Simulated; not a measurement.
# GaBGeH+ (triplet): one geometry, many settings, part 2 of 2

Gaussian basis; the settings change from run to run. Earlier steps stand in the parts before.

### 7 MP2 on UHF/STO-3G

in.yaml reads:

```yaml
crystal:
  periodic: [false, false, false]
  atoms:
    - {symbol: B, position_ang: [0.000000, -1.370482, 0.096984]}
    - {symbol: Ge, position_ang: [0.000000, 0.130907, 1.251342]}
    - {symbol: Ga, position_ang: [0.000000, 0.065420, -1.279968]}
    - {symbol: H, position_ang: [0.000000, 0.739999, -2.681488]}
basis:
  gaussian: {orbitals: STO-3G}
total_charge: 1
magnetization: {spin_polarized: true, initial_magnetization: 2}
hamiltonian: {pseudopotentials: {relativity: none}}
correlation: {method: mp2, electrons: all}
```

Run with:

```sh
$ dft run in.yaml --threads 1 --pin off --events-out ev --progress --plain --max-ram 2393MiB
```

Output:

```text
Functional definition: HF
  name "HF"
  cite "Fock, Z. Phys. 61, 126 (1930) doi:10.1007/BF01340294"
  parent pbe
  exchange = exact_x
  correlation = 0
433 factors; integrals over basis functions are off by at most 1.3e-4 eV
mean field evaluation 1: about -108225.6846 eV, gradient 8.6e0 eV
mean field evaluation 2: about -108225.6966 eV, gradient 8.6e0 eV
mean field evaluation 4: about -108226.8012 eV, gradient 2.3e0 eV
mean field evaluation 8: about -108227.0118 eV, gradient 4.2e-1 eV
mean field evaluation 16: about -108228.8593 eV, gradient 6.8e-1 eV
mean field evaluation 32: about -108226.9396 eV, gradient 7.4e-1 eV
mean field evaluation 64: about -108229.5347 eV, gradient 2.5e0 eV
mean field evaluation 96: about -108229.0314 eV, gradient 2.8e-6 eV
mean field evaluation 128: about -108229.4801 eV, gradient 9.1e-1 eV
mean field evaluation 160: about -108229.8435 eV, gradient 9.1e-2 eV
mean field evaluation 192: about -108229.7627 eV, gradient 5.5e-2 eV
mean field evaluation 224: about -108229.8605 eV, gradient 1.4e-3 eV
mean field evaluation 256: about -108229.7209 eV, gradient 1.6e0 eV
mean field evaluation 288: about -108229.8583 eV, gradient 8.8e-3 eV
mean field evaluation 320: about -108227.5817 eV, gradient 8.2e0 eV
mean field evaluation 352: about -108227.0281 eV, gradient 3.9e-1 eV
mean field evaluation 384: about -108226.8980 eV, gradient 2.3e0 eV
mean field evaluation 416: about -108227.0956 eV, gradient 1.6e0 eV
mean field -108229.85834419 eV, -3977.3739333163 hartree, gradient 8.5e-8 eV, S^2 2.606335; 22 other end points of the search recorded, 0 dependent functions left out
reference -108229.85834419 eV, -3977.3739333163 hartree; 35, 33 occupied and 7, 9 virtual orbitals, 433 factors
second order -3.01276669 eV of doubles, -0.00000000 eV of singles
Total energy: -108232.87111088 eV, -3977.4846504500 hartree
```

Wall time 53 s (1 thread of Arm Neoverse N1, shared host).

From the report: ⟨S²⟩ of the determinant 2.606 (pure triplet: 2.00). The determinant of MP2 (⟨S²⟩ 2.61) is far from a pure spin state, so its energy mixes those of several spin states; that is harmless only where they are near-degenerate.

### 8 CCSD/cc-pVDZ

Changes to in.yaml since step 7:

```diff
@@ -8,6 +8,6 @@
 basis:
-  gaussian: {orbitals: STO-3G}
+  gaussian: {orbitals: cc-pVDZ}
 total_charge: 1
 magnetization: {spin_polarized: true, initial_magnetization: 2}
-hamiltonian: {pseudopotentials: {relativity: none}}
-correlation: {method: mp2, electrons: all}
+hamiltonian: {xc: {name: r2SCAN}}
+correlation: {method: ccsd, electrons: outside_noble_gas}
```

Launched as before.

Output:

```text
Functional definition: r2SCAN
  name "r2SCAN"
  cite "Furness, Kaplan, Ning, Perdew & Sun, J. Phys. Chem. Lett. 11, 8208 (2020) doi:10.1021/acs.jpclett.0c02405"
  cite "Furness, Kaplan, Ning, Perdew & Sun, J. Phys. Chem. Lett. 11, 9248 (2020) doi:10.1021/acs.jpclett.0c03077"
  parent r2scan
  parameter k0 = 0.174
  parameter k1 = 0.065
  parameter a1 = 4.9479
  exchange = r2scan_x(k0 = k0, k1 = k1, a1 = a1)
  correlation = r2scan_c
828 factors; integrals over basis functions are off by at most 6.5e-4 eV
mean field evaluation 1: about -109569.5552 eV, gradient 2.7e1 eV
mean field evaluation 2: about -109569.5519 eV, gradient 2.7e1 eV
mean field evaluation 4: about -109573.5352 eV, gradient 1.2e1 eV
mean field evaluation 8: about -109574.8681 eV, gradient 2.1e-1 eV
mean field evaluation 16: about -109574.8698 eV, gradient 3.3e-3 eV
mean field evaluation 32: about -109573.7389 eV, gradient 3.0e-4 eV
mean field evaluation 64: about -109568.4545 eV, gradient 2.0e1 eV
mean field -109574.86977494 eV, -4026.8021917146 hartree, gradient 2.9e-6 eV, S^2 2.031597; 7 other end points of the search recorded, 0 dependent functions left out
29 core orbitals not correlated: weight in the atoms' cores, before any rotation towards them, 0.995 or more for the frozen orbitals, at most 0.003 for the correlated occupied ones
reference -109482.76927443 eV, -4023.4175607490 hartree; 6, 4 occupied and 38, 40 virtual orbitals, 828 factors
second order -5.01243167 eV of doubles, -0.28396960 eV of singles
cycle   1  -5.61457090 eV  change   -3.2e-1 eV  update   8.3e-2
cycle   2  -5.84934561 eV  change   -2.3e-1 eV  update   3.0e-2
cycle   3  -5.90921047 eV  change   -6.0e-2 eV  update   1.6e-2
cycle   4  -5.91496306 eV  change   -5.8e-3 eV  update   8.1e-3
cycle   5  -5.91662407 eV  change   -1.7e-3 eV  update   5.0e-3
cycle   6  -5.91647576 eV  change    1.5e-4 eV  update   2.6e-3
cycle   7  -5.91706721 eV  change   -5.9e-4 eV  update   1.1e-3
cycle   8  -5.91725357 eV  change   -1.9e-4 eV  update   5.0e-4
cycle   9  -5.91714281 eV  change    1.1e-4 eV  update   2.5e-4
cycle  10  -5.91715174 eV  change   -8.9e-6 eV  update   1.3e-4
cycle  11  -5.91717448 eV  change   -2.3e-5 eV  update   7.1e-5
cycle  12  -5.91716040 eV  change    1.4e-5 eV  update   3.3e-5
cycle  13  -5.91715435 eV  change    6.0e-6 eV  update   1.5e-5
cycle  14  -5.91714651 eV  change    7.8e-6 eV  update   6.5e-6
Total energy: -109488.68642094 eV, -4023.6350118723 hartree
```

Wall time 54 s (1 thread of Arm Neoverse N1, shared host).

From the report: ⟨S²⟩ of the determinant 2.032 (pure triplet: 2.00); correlation -5.9171 eV; T1 0.025; largest double amplitude 0.08. The orbitals are Kohn-Sham ones, so correlation energy and T1 don't compare with those on Hartree-Fock orbitals.

### 9 NEVPT2(2,3)/6-31G

in.yaml reads:

```yaml
crystal:
  periodic: [false, false, false]
  atoms:
    - {symbol: B, position_ang: [0.000000, -1.370482, 0.096984]}
    - {symbol: Ge, position_ang: [0.000000, 0.130907, 1.251342]}
    - {symbol: Ga, position_ang: [0.000000, 0.065420, -1.279968]}
    - {symbol: H, position_ang: [0.000000, 0.739999, -2.681488]}
basis:
  gaussian: {orbitals: 6-31G}
total_charge: 1
magnetization: {spin_polarized: false, initial_magnetization: 2}
correlation: {method: sc_nevpt2, electrons: outside_noble_gas, active_space: {window: {electrons: 2, orbitals: 3}}}
accuracy: high
```

Same command.

Output:

```text
Functional definition: HF
  name "HF"
  cite "Fock, Z. Phys. 61, 126 (1930) doi:10.1007/BF01340294"
  parent pbe
  exchange = exact_x
  correlation = 0
1226 factors; integrals over basis functions are off by at most 2.9e-8 eV
mean field evaluation 1: about -109465.5139 eV, gradient 1.1e1 eV
mean field evaluation 2: about -109465.5858 eV, gradient 1.1e1 eV
mean field evaluation 4: about -109466.3337 eV, gradient 3.3e0 eV
mean field evaluation 8: about -109466.4207 eV, gradient 4.8e-1 eV
mean field evaluation 16: about -109466.4712 eV, gradient 3.3e-2 eV
mean field evaluation 32: about -109466.3114 eV, gradient 1.3e0 eV
mean field evaluation 64: about -109465.1302 eV, gradient 9.4e-1 eV
mean field -109466.47132456 eV, -4022.8186221385 hartree, gradient 7.1e-8 eV, S^2 2.000000; 6 other end points of the search recorded, 0 dependent functions left out
reference -109466.47132456 eV, -4022.8186221385 hartree; 35, 33 occupied and 34, 36 virtual orbitals, 1226 factors
state -109466.47132456 eV, -4022.8186221385 hartree
state -109466.47132456 eV, -4022.8186221385 hartree; corrected -109469.85943318 eV, -4022.9431328338 hartree
WARN: 1 active orbitals are nearly empty or full. The corrections depend on them more than the energy does, and are more stable in an active space without them
Total energy: -109469.85943318 eV, -4022.9431328338 hartree
```

Wall time 24 s (1 thread of Arm Neoverse N1, shared host); peak memory 0.26 GiB.

From the report: 4 determinants; active occupations 1.00, 1.00, 0.00. The report marks this result as in doubt.

### 10 BCCD on ROHF/cc-pVDZ

Changes to in.yaml since step 9:

```diff
@@ -8,6 +8,5 @@
 basis:
-  gaussian: {orbitals: 6-31G}
+  gaussian: {orbitals: cc-pVDZ, point_charges: [{charge: -0.50, position_ang: [3.634, 0.132, -0.781]}]}
 total_charge: 1
 magnetization: {spin_polarized: false, initial_magnetization: 2}
-correlation: {method: sc_nevpt2, electrons: outside_noble_gas, active_space: {window: {electrons: 2, orbitals: 3}}}
-accuracy: high
+correlation: {method: bccd, electrons: outside_noble_gas}
```

Same command.

Output:

```text
Functional definition: HF
  name "HF"
  cite "Fock, Z. Phys. 61, 126 (1930) doi:10.1007/BF01340294"
  parent pbe
  exchange = exact_x
  correlation = 0
828 factors; integrals over basis functions are off by at most 6.8e-4 eV
mean field evaluation 1: about -109484.2495 eV, gradient 1.4e1 eV
mean field evaluation 2: about -109484.2549 eV, gradient 1.4e1 eV
mean field evaluation 4: about -109485.2562 eV, gradient 3.1e0 eV
mean field evaluation 8: about -109485.3738 eV, gradient 3.0e-1 eV
mean field evaluation 16: about -109484.2501 eV, gradient 1.4e1 eV
mean field evaluation 32: about -109485.3857 eV, gradient 1.9e-1 eV
mean field evaluation 64: about -109483.7673 eV, gradient 1.8e0 eV
mean field evaluation 96: about -109482.9563 eV, gradient 2.1e0 eV
mean field evaluation 128: about -109481.9994 eV, gradient 1.3e0 eV
mean field evaluation 160: about -109483.9126 eV, gradient 1.2e0 eV
mean field evaluation 192: about -109481.9179 eV, gradient 2.2e0 eV
mean field -109485.38739844 eV, -4023.5137750316 hartree, gradient 2.4e-6 eV, S^2 2.000000; 8 other end points of the search recorded, 0 dependent functions left out
mean field evaluation 224: about -109484.2367 eV, gradient 1.1e1 eV
mean field evaluation 256: about -109485.6269 eV, gradient 3.5e-1 eV
determinant -109485.38739844 eV, -4023.5137750316 hartree, with singles and doubles -109491.12286207 eV, -4023.7245494324 hartree
determinant -109483.88570911 eV, -4023.4585889668 hartree, with singles and doubles -109489.75587715 eV, -4023.6743136631 hartree
determinant -109483.51856644 eV, -4023.4450967224 hartree, with singles and doubles -109489.13053706 eV, -4023.6513328386 hartree
determinant -109483.15911804 eV, -4023.4318872374 hartree, with singles and doubles -109488.40121575 eV, -4023.6245307751 hartree
29 core orbitals not correlated: weight in the atoms' cores, before any rotation towards them, 0.996 or more for the frozen orbitals, at most 0.003 for the correlated occupied ones
reference -109485.38739844 eV, -4023.5137750316 hartree; 6, 4 occupied and 38, 40 virtual orbitals, 828 factors
second order -4.72261355 eV of doubles, -0.08567934 eV of singles
cycle   1  -5.73150263 eV  change    4.0e-3 eV  update   2.2e-2
cycle   2  -5.73558263 eV  change   -4.1e-3 eV  update   7.7e-3
cycle   3  -5.72913273 eV  change    6.4e-3 eV  update   5.6e-3
cycle   4  -5.72574139 eV  change    3.4e-3 eV  update   3.6e-3
cycle   5  -5.72723072 eV  change   -1.5e-3 eV  update   2.2e-3
cycle   6  -5.72707314 eV  change    1.6e-4 eV  update   1.1e-3
cycle   7  -5.72701194 eV  change    6.1e-5 eV  update   5.1e-4
cycle   8  -5.72709103 eV  change   -7.9e-5 eV  update   3.0e-4
cycle   9  -5.72710758 eV  change   -1.7e-5 eV  update   1.7e-4
cycle  10  -5.72710714 eV  change    4.4e-7 eV  update   8.2e-5
cycle  11  -5.72712112 eV  change   -1.4e-5 eV  update   4.2e-5
cycle  12  -5.72711735 eV  change    3.8e-6 eV  update   2.5e-5
cycle  13  -5.72712023 eV  change   -2.9e-6 eV  update   1.7e-5
cycle  14  -5.72711765 eV  change    2.6e-6 eV  update   1.1e-5
Total energy: -109491.11451609 eV, -4023.7242427233 hartree
```

It took 35 s on 1 thread of Arm Neoverse N1, shared host.

From the report: correlation -5.7271 eV; largest double amplitude 0.07.

### 11 The runs in one table

Where basis and cores are those of an earlier RCCSDT(Q)/cc-pVDZ run (-109489.5800 eV), and the records show the same count of frozen orbitals and kind of state, the miss against it is given; a blank cell means that this couldn't be shown. † marks a result that the program doubts.

```
                                       level         correlated  functions   energy (eV)  from RCCSDT(Q) (meV)  time
                            HF (UHF)/cc-pVDZ                            73  -109483.6901                5889.9  15 s
                            MP2 on UHF/6-31G  outside noble gas         69  -109469.7742                        14 s
                      BCCD(T) on UHF/cc-pVDZ  outside noble gas         73  -109489.5105                  69.6  43 s
                         MP2 on ROHF/cc-pVDZ  outside noble gas         73  -109488.2635                1316.5  36 s
                      BCCD(T) on UHF/cc-pVDZ  outside noble gas         73  -109489.5105                  69.5  13 s
                           MP2 on UHF/STO-3G                all         42  -108232.8711                        53 s
           CCSD/cc-pVDZ (on r2SCAN orbitals)  outside noble gas         73  -109488.6864                 893.6  54 s
                         NEVPT2(2,3)/6-31G †  outside noble gas         69  -109469.8594                        24 s
BCCD on ROHF/cc-pVDZ (beside a point charge)  outside noble gas         73  -109491.1145                        35 s
```

### 12 Results

This closing draws on all 2 parts.

| quantity | value |
| --- | --- |
| runs | 9 |
| quickest | BCCD(T) on UHF/cc-pVDZ, 13 s |
| slowest | CCSD/cc-pVDZ (on r2SCAN orbitals), 54 s |

In words: Total energies in different bases, with other cores or another treatment of relativity can't be set against each other. «valence» and «outside noble gas» are the program's key words; the logs give how many orbitals each freezes, and for Ga to Kr the 3d shell needn't follow the word's plain sense. CCSD/cc-pVDZ (on r2SCAN orbitals) took 4 times as long as BCCD(T) on UHF/cc-pVDZ; the jobs differ in more than the method. Among the correlated runs with a miss given, it spans +70 to +1317 meV. Hartree-Fock, CASSCF and CASCI lack dynamic correlation by design. Cores frozen from Kohn-Sham orbitals shift the total energy.
